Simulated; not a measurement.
# GdTiGe (P4/nmm): response to moved atoms and strain, part 3 of 4

Aim: move atoms of GdTiGe (P4/nmm) or strain its cell, and read the forces, the stress and the rise in energy.

DFT PBE, scalar-relativistic, plane waves, PAW.

## Step 4: Strain e5 = +0.03, atoms carried along

Input file input.yaml:

```yaml
crystal:
  lattice:
    - [4.0700018006, 0.0, 0.061050027]
    - [0.0, 4.0700018006, 0.0]
    - [0.1171216742, 0.0, 7.808111614]
  atoms:
    - { symbol: Gd, position: [0.5, 0.0, 0.6537188907], spin: 7.84 }
    - { symbol: Gd, position: [0.0, 0.5, 0.3462811093], spin: 7.84 }
    - { symbol: Ti, position: [0.0, 0.0, 0.0] }
    - { symbol: Ti, position: [0.5, 0.5, 0.0] }
    - { symbol: Ge, position: [0.5, 0.0, 0.2366663676] }
    - { symbol: Ge, position: [0.0, 0.5, 0.7633336324] }
basis:
  ecutwfc: 420
  ecutrho_ratio: 4
kpoints:
  mp_grid: { grid: [8, 8, 4] }
hamiltonian:
  xc: pbe
scf:
  occupations: { method: gaussian, width: 0.05 }
output:
  forces: true
  stress: true
  eigenvalues: true
  populations: true
magnetization:
  spin_polarized: true
```

Run with:

```console
dft run input.yaml --threads 4 --pin off --max-ram 8192MiB --backend cpu --events-out ev --progress --plain --runs-dir out
```

What it wrote:

```text
Warning: where an SCF of this run starts from atoms to list the orders of its open shells, Gd (sites 0, 1, from 0) starts with 6.64 μB on its 4f shell and 0.64 μB on its 5d shell, in the place of the 7.84 μB that the deck gives it: its open shells can hold no more by Hund's first rule. To start from spheres of the given moment, type scf.initial_density.shell_occupations: []
Warning: RAYON_NUM_THREADS=4 ignored (pool sized by the plan → 4); use --threads N
Gd: projections on atomic orbitals take those of the free atom [Kr 4d10] 4f7 5s2 5p6 5d1 6s2, of charge +0.00 (hamiltonian.pseudopotentials.projection_atoms); the dataset's partial waves leave at most 2.5e-4 of an orbital's norm unspanned inside its sphere
Engine: dft, x86_64-unknown-linux-gnu
Pseudopotentials: kind: paw
Pseudopotential: Gd, paw, valence charge 18, recommended cutoff 420 eV (normal), Gd.paw
Pseudopotential: Ti, paw, valence charge 12, recommended cutoff 420 eV (normal), Ti.paw
Pseudopotential: Ge, paw, valence charge 14, recommended cutoff 420 eV (normal), Ge.paw
Functional definition: PBE
  parameter kappa = 0.804
  parameter beta = 0.06672455060314922
  exchange = pbe_x(kappa = kappa, mu = beta*pi^2/3)
  correlation = pbe_c(beta = beta)
Crystal: 6 atoms, lattice volume = 129.312 Å³
Basis set: ecut = 420 eV, 2531 PW (Γ), exchange–correlation on 60×60×108 points (8 copies of the dense FFT grid, shifted against one another)
Bands: 63, of which v1, the nominal top of the filled ones, is band 44 counted from 1 (43 counted from 0)
Symmetry: 4 space group operations
Space group: P21/m (ITA 11), of the structure as read, at distance tolerance 5.1e-5 Å
Magnetic group: BNS 11.50 (UNI 57), of the structure as read, at distance tolerance 5.1e-5 Å
k-points: 90 of 256
Non-local potential: Gd, projectors of the file, l = 0: 3, l = 1: 2, l = 2: 2, l = 3: 3
Non-local potential: Ti, projectors of the file, l = 0: 3, l = 1: 2, l = 2: 3, l = 3: 1
Non-local potential: Ge, projectors of the file, l = 0: 2, l = 1: 2, l = 2: 3, l = 3: 1
PAW form: soft (Blöchl's): semilocal exchange-correlation on the pseudo side does not see the compensation charge
PAW one-centre angular grid: Gd, 590 points (default); XC on 64 Gauss nodes
PAW one-centre angular grid: Ti, 590 points (default); XC on 64 Gauss nodes
PAW one-centre angular grid: Ge, 590 points (default); XC on 64 Gauss nodes
Initial density: superposition of atomic densities (chi_scale 0.1, normalization cell, long waves kept (reshape's long-wave potential 0.15 eV rms))
Starting moments: Σ|m| = 15.68 μB on 2 of 6 sites
Initial wavefunctions: pseudopotential atomic-orbital guess
Functional: x = pbe(κ = 0.804, μ = 0.2195149727645171), c = pbe(β = 0.06672455060314922)
SCF iter   1: F=—  HF=-32258.983511 eV  |F-HF|=—  |Δ(HF+E_count)|=         —  Δρ=3.68e-2 (↑3.68e-2 ↓3.06e-2)  dr2=1.42e1  dr2_m=1.40e-1  M=14.315 μB ∫|m|=14.690 μB  β_m=0.30  ethr=3.10e-3  ⟨swp⟩=6.1  Hψ=41602  notcnv=0  defer=7
Mixer restart at iter 1: flushing history
preconditioner: auto → Kerker (q_TF=auto, 2.559 Å⁻¹)  [metal: Δε(μ)=0.001 eV  Ē_g=13.282 eV  σ=0.050 eV  W_gap=0.01  n_scr=38 (ndim 8)  ℏωp=26.9 eV  f_vac=0.000  D(μ)=11.77/eV (n_scr^D=150)]
spin=Collinear: Kerker preconditioning applied to the charge; magnetization (m = ρ↑ − ρ↓) channel mixes plain (no charge-response kernel on spin).
SCF iter   2: F=—  HF=-32257.573902 eV  |F-HF|=—  |Δ(HF+E_count)|=    1.41e0  Δρ=1.82e-2 (↑1.62e-2 ↓1.82e-2)  dr2=1.14e0  dr2_m=1.22e-1  M=14.208 μB ∫|m|=14.765 μB  β_m=0.35  ethr=3.10e-3  ⟨swp⟩=3.9  Hψ=24100  notcnv=0  defer=963
SCF iter   3: F=—  HF=-32257.487252 eV  |F-HF|=—  |Δ(HF+E_count)|=   8.66e-2  Δρ=1.47e-2 (↑1.12e-2 ↓1.47e-2)  dr2=5.43e-1  dr2_m=8.98e-2  M=14.180 μB ∫|m|=14.882 μB  β_m=0.36  ethr=1.30e-3  ⟨swp⟩=2.0  Hψ=14653  notcnv=0  defer=948
SCF iter   4: F=—  HF=-32257.626230 eV  |F-HF|=—  |Δ(HF+E_count)|=   1.39e-1  Δρ=1.21e-2 (↑6.52e-3 ↓1.21e-2)  dr2=3.27e-1  dr2_m=5.36e-2  M=14.121 μB ∫|m|=15.184 μB  β_m=0.50  ethr=6.17e-4  ⟨swp⟩=3.0  Hψ=20595  notcnv=0  defer=948
SCF iter   5: F=—  HF=-32257.843817 eV  |F-HF|=—  |Δ(HF+E_count)|=   2.18e-1  Δρ=5.60e-3 (↑3.63e-3 ↓5.60e-3)  dr2=3.62e-2  dr2_m=2.05e-2  M=13.988 μB ∫|m|=15.771 μB  β_m=0.65  ethr=3.72e-4  ⟨swp⟩=2.7  Hψ=21558  notcnv=0  defer=948
SCF iter   6: F=—  HF=-32257.888941 eV  |F-HF|=—  |Δ(HF+E_count)|=         —  Δρ=2.99e-3 (↑2.99e-3 ↓2.14e-3)  dr2=1.29e-2  dr2_m=7.18e-3  M=13.821 μB ∫|m|=16.273 μB  β_m=0.65  ethr=4.12e-5  ⟨swp⟩=2.7  Hψ=23328  notcnv=0  defer=1171
Mixer restart at iter 6: flushing history
SCF iter   7: F=—  HF=-32257.890741 eV  |F-HF|=—  |Δ(HF+E_count)|=   1.80e-3  Δρ=1.54e-3 (↑1.54e-3 ↓1.28e-3)  dr2=7.64e-3  dr2_m=2.04e-3  M=13.804 μB ∫|m|=16.317 μB  β_m=0.83  ethr=1.46e-5  ⟨swp⟩=2.0  Hψ=15489  notcnv=0  defer=1174
SCF iter   8: F=—  HF=-32257.892427 eV  |F-HF|=—  |Δ(HF+E_count)|=   1.69e-3  Δρ=4.50e-4 (↑3.55e-4 ↓4.50e-4)  dr2=1.08e-3  dr2_m=2.15e-5  M=13.785 μB ∫|m|=16.356 μB  β_m=0.76  ethr=8.68e-6  ⟨swp⟩=2.0  Hψ=18903  notcnv=0  defer=1174
[... 7 lines left out ...]
SCF iter  15: F=—  HF=-32257.835913 eV  |F-HF|=—  |Δ(HF+E_count)|=   6.19e-1  Δρ=3.51e-3 (↑3.51e-3 ↓3.40e-3)  dr2=3.34e-4  dr2_m=1.40e-2  M=15.771 μB ∫|m|=15.923 μB  β_m=0.96  ethr=5.68e-5  ⟨swp⟩=2.8  Hψ=22260  notcnv=0  defer=1174
SCF iter  16: F=—  HF=-32257.835966 eV  |F-HF|=—  |Δ(HF+E_count)|=   5.33e-5  Δρ=7.55e-4 (↑6.75e-4 ↓7.55e-4)  dr2=1.49e-4  dr2_m=5.84e-4  M=15.824 μB ∫|m|=15.985 μB  β_m=0.93  ethr=3.80e-7  ⟨swp⟩=2.8  Hψ=22305  notcnv=0  defer=1124
SCF iter  17: F=—  HF=-32257.837234 eV  |F-HF|=—  |Δ(HF+E_count)|=         —  Δρ=6.38e-4 (↑5.76e-4 ↓6.38e-4)  dr2=2.90e-5  dr2_m=4.28e-4  M=15.859 μB ∫|m|=16.024 μB  ethr=1.70e-7  ⟨swp⟩=2.0  Hψ=20822  notcnv=0  defer=1130
Mixer restart at iter 17: flushing history
SCF iter  18: F=—  HF=-32257.892589 eV  |F-HF|=—  |Δ(HF+E_count)|=         —  Δρ=9.04e-6 (↑9.04e-6 ↓7.68e-6)  dr2=5.81e-7  dr2_m=5.59e-9  M=13.780 μB ∫|m|=16.356 μB  β_m=0.93  ethr=4.50e-10  ⟨swp⟩=3.5  Hψ=29917  notcnv=0  defer=1140
SCF iter  19: F=—  HF=-32257.892590 eV  |F-HF|=—  |Δ(HF+E_count)|=   6.06e-7  Δρ=5.77e-6 (↑5.77e-6 ↓4.45e-6)  dr2=8.17e-7  dr2_m=3.53e-9  M=13.780 μB ∫|m|=16.356 μB  β_m=0.97  ethr=4.50e-10  ⟨swp⟩=2.0  Hψ=21082  notcnv=0  defer=1140
SCF iter  20: F=—  HF=-32257.892590 eV  |F-HF|=—  |Δ(HF+E_count)|=   1.53e-8  Δρ=4.19e-6 (↑4.19e-6 ↓3.19e-6)  dr2=4.79e-7  dr2_m=1.37e-9  M=13.780 μB ∫|m|=16.356 μB  β_m=0.98  ethr=4.50e-10  ⟨swp⟩=2.0  Hψ=14158  notcnv=0  defer=1140
SCF iter  21: F=—  HF=-32257.892590 eV  |F-HF|=—  |Δ(HF+E_count)|=   5.46e-8  Δρ=4.04e-6 (↑4.04e-6 ↓2.44e-6)  dr2=1.68e-7  dr2_m=1.49e-9  M=13.780 μB ∫|m|=16.356 μB  β_m=0.79  ethr=4.50e-10  ⟨swp⟩=2.0  Hψ=14145  notcnv=0  defer=1140
SCF iter  22: F=—  HF=-32257.892590 eV  |F-HF|=—  |Δ(HF+E_count)|=   5.58e-8  Δρ=2.01e-6 (↑2.01e-6 ↓1.17e-6)  dr2=1.76e-8  dr2_m=6.42e-10  M=13.780 μB ∫|m|=16.356 μB  β_m=0.85  ethr=1.91e-10  ⟨swp⟩=2.1  Hψ=14980  notcnv=0  defer=1140
SCF iter  23: F=-32257.892590 eV  HF=-32257.892590 eV  |F-HF|=8.15e-10  |Δ(HF+E_count)|=   3.66e-8  Δρ=3.18e-7 (↑3.18e-7 ↓2.81e-7)  dr2=9.50e-10  dr2_m=3.92e-11  M=13.780 μB ∫|m|=16.356 μB  ethr=2.01e-11  ⟨swp⟩=9.5  Hψ=53951  notcnv=0
SCF 1 converged in 23 iterations: F = -32257.892590 eV  dr2 = 9.50e-10
SCF converged after 23 iterations
Magnetization: 13.7802 μB (50.8901 up, 37.1099 down)
Absolute magnetization: 16.3560 μB (∫|ρ↑−ρ↓|, with the PAW one-centre terms)
Spin contamination: 1.0723 ħ² per cell (⟨S²⟩ above its minimum at these occupations)
Per-site moments (μB) at R_I (Å): [(7.119898329739284, 1.2314066793138425), (7.119898329739284, 1.2314066793138427), (-0.46891883132524753, 1.1169610927748572), (-0.4689188313252478, 1.1169610927748572), (-0.03304410648181169, 1.1169610927748572), (-0.0330441064818128, 1.1169610927748572)]
Free energy (F): -32257.892590 eV
Harris-Foulkes:  -32257.892590 eV  (|F-HF|=8.15e-10)
Internal energy: -32257.890079 eV  (E = F + TS)
E sigma→0 (E₀):  -32257.891334 eV
Entropy (-TS):   -0.002511 eV (-0.419 meV/atom)
Fermi energy:    12.836612 eV
--- Per-component energies (eV) ---
  E_band       = -508.618952
  E_kinetic    = 1578.270464
  E_local      = -10063.092786  (includes V_loc(G=0)·N_el)
  E_nonlocal   = 1429.325396
  E_hartree    = 4302.849412
  E_xc         = -816.196590
  E_vxc        = -883.767237  (∫ρ·V_xc dr)
  E_paw        = -19033.207964  (= ΣΔE_a)
  E_vpaw       = -1175.053878  (= ΣTr[D̂ρ^β])
  E_aug_tail   = 0.000879  (compensation charges beyond the density's cutoff)
  E_ewald      = -9655.838890
  E_smearing   = -0.002511  (= −TS)
  E_closure    = 0.000000  (closes the sum)
  Σ components = -32257.892590   (vs F -32257.892590, Δ=0.00e0)
--- Forces (eV/Å), atoms counted from 1 ---
  atom   1  Gd     0.10362921     0.00000000    -0.00532788
  atom   2  Gd    -0.10362921     0.00000000     0.00532788
  atom   3  Ti     0.10965693     0.00000000    -0.00984489
  atom   4  Ti    -0.10965693     0.00000000     0.00984489
  atom   5  Ge    -0.08459832     0.00000000     0.01157112
  atom   6  Ge     0.08459832     0.00000000    -0.01157112
  max |Σ_I F_I| component: 1.39e-17 eV/Å
--- Stress (GPa, compression-positive) ---
        0.065905       0.000000      -1.895865
        0.000000       0.020835      -0.000000
       -1.895865      -0.000000       0.059424
  P = ⅓ Tr σ = 0.0487 GPa (0.487 kbar)
--- Band table (eV; the first three rows and the last of 180) ---
  k-point 0 ↑: bands = ["-43.6250", "-43.5348", "-31.9534", "-31.9273", "-20.0015", "-20.0009", "-19.9274", "-19.8327", "-19.6664", "-19.6661", "-10.6340", "-10.6335", "-10.6329", "-10.6321", "-10.6321", "-10.6310", "-10.6309", "-10.6292", "-10.6261", "-10.6199", "-9.4458", "-9.4067", "-9.3994", "-9.2924", "-9.2914", "-9.2686", "3.5929", "4.5319", "8.4598", "8.4750", "8.4753", "8.4892", "8.4892", "8.4959", "8.5162", "8.5183", "8.5195", "8.5405", "8.5408", "8.5433", "8.5435", "8.5539", "8.7920", "10.5197", "11.3512", "11.3519", "11.6381", "11.9109", "12.5467", "12.7142", "12.8914", "12.8952", "13.4861", "14.2641", "14.2854", "14.6676", "15.1787", "15.2989", "15.7034", "15.7050", "15.9978", "16.2620", "16.2724"]
  k-point 1 ↑: bands = ["-43.6250", "-43.5348", "-31.9534", "-31.9273", "-20.0015", "-20.0009", "-19.9273", "-19.8327", "-19.6664", "-19.6661", "-10.6347", "-10.6341", "-10.6330", "-10.6323", "-10.6318", "-10.6310", "-10.6301", "-10.6292", "-10.6261", "-10.6198", "-9.4431", "-9.4072", "-9.3992", "-9.2919", "-9.2910", "-9.2720", "3.7139", "4.3910", "8.4617", "8.4748", "8.4751", "8.4874", "8.4875", "8.4965", "8.5162", "8.5170", "8.5255", "8.5418", "8.5420", "8.5441", "8.5443", "8.5531", "8.8521", "10.0999", "11.3885", "11.3917", "11.7600", "12.0787", "12.5512", "12.7783", "12.7886", "13.0993", "13.1340", "14.4100", "14.4213", "14.9597", "15.2280", "15.3843", "15.3939", "15.6111", "15.9976", "16.3464", "16.4991"]
  k-point 2 ↑: bands = ["-43.6250", "-43.5348", "-31.9535", "-31.9272", "-20.0015", "-20.0009", "-19.9273", "-19.8327", "-19.6664", "-19.6661", "-10.6352", "-10.6345", "-10.6331", "-10.6323", "-10.6320", "-10.6306", "-10.6296", "-10.6292", "-10.6261", "-10.6197", "-9.4403", "-9.4076", "-9.3990", "-9.2915", "-9.2905", "-9.2755", "3.9490", "4.1354", "8.4638", "8.4745", "8.4750", "8.4858", "8.4859", "8.4972", "8.5126", "8.5182", "8.5232", "8.5427", "8.5429", "8.5452", "8.5454", "8.5522", "9.0153", "9.6523", "11.4322", "11.4363", "11.9458", "12.3348", "12.5524", "12.6876", "12.6889", "12.7083", "13.2997", "14.7154", "14.7185", "14.9342", "14.9343", "15.1929", "15.6717", "15.9827", "15.9974", "16.4100", "16.7348"]
  k-point 89 ↓: bands = ["-44.0169", "-44.0169", "-28.7787", "-28.7787", "-20.5082", "-20.5082", "-20.3077", "-20.3077", "-20.0739", "-20.0739", "-10.6408", "-10.6408", "-10.6391", "-10.6391", "-10.6379", "-10.6379", "-10.6270", "-10.6270", "-10.6240", "-10.6240", "-7.2465", "-7.2465", "-7.0457", "-7.0457", "-6.9811", "-6.9811", "4.9805", "4.9805", "9.6801", "9.6801", "10.9814", "10.9814", "11.3971", "11.3971", "12.2120", "12.2120", "12.4149", "12.4149", "13.6538", "13.6538", "13.6776", "13.6776", "13.7552", "13.7552", "13.7675", "13.7675", "13.7731", "13.7731", "13.7948", "13.7948", "13.7989", "13.7989", "13.8383", "13.8383", "14.5239", "14.5239", "15.0414", "15.0414", "16.2066", "16.2066", "17.9705", "17.9705", "18.4757"]
--- Löwdin populations: 6 sites ---
  site symbol       q [e]    m [muB]
     0     Gd     17.7651     7.5361
     1     Gd     17.7651     7.5361
     2     Ti     11.4374    -0.6060
     3     Ti     11.4374    -0.6060
     4     Ge     14.6420    -0.0454
     5     Ge     14.6420    -0.0454
  spilling = 0.003534 (of n_electrons = 88.000000)
```

Wall time 81 s (4 threads of Intel Xeon Platinum 8259CL at 2.50GHz (Skylake/Cascade Lake), shared host); peak memory 1.7 GiB.

Result: volume 21.552 Å³/atom, pressure 0.05 GPa, no gap, moments in the atoms' spheres Gd 7.12; Ti -0.47 μB.

Forces on the atoms, as numbers:

```
atom  x (eV/Å)  y (eV/Å)  z (eV/Å)
 Gd1     0.104     0.000    -0.005
 Gd2    -0.104     0.000     0.005
 Ti3     0.110     0.000    -0.010
 Ti4    -0.110     0.000     0.010
 Ge5    -0.085     0.000     0.012
 Ge6     0.085     0.000    -0.012
```

(Continued in part 4 of 4.)
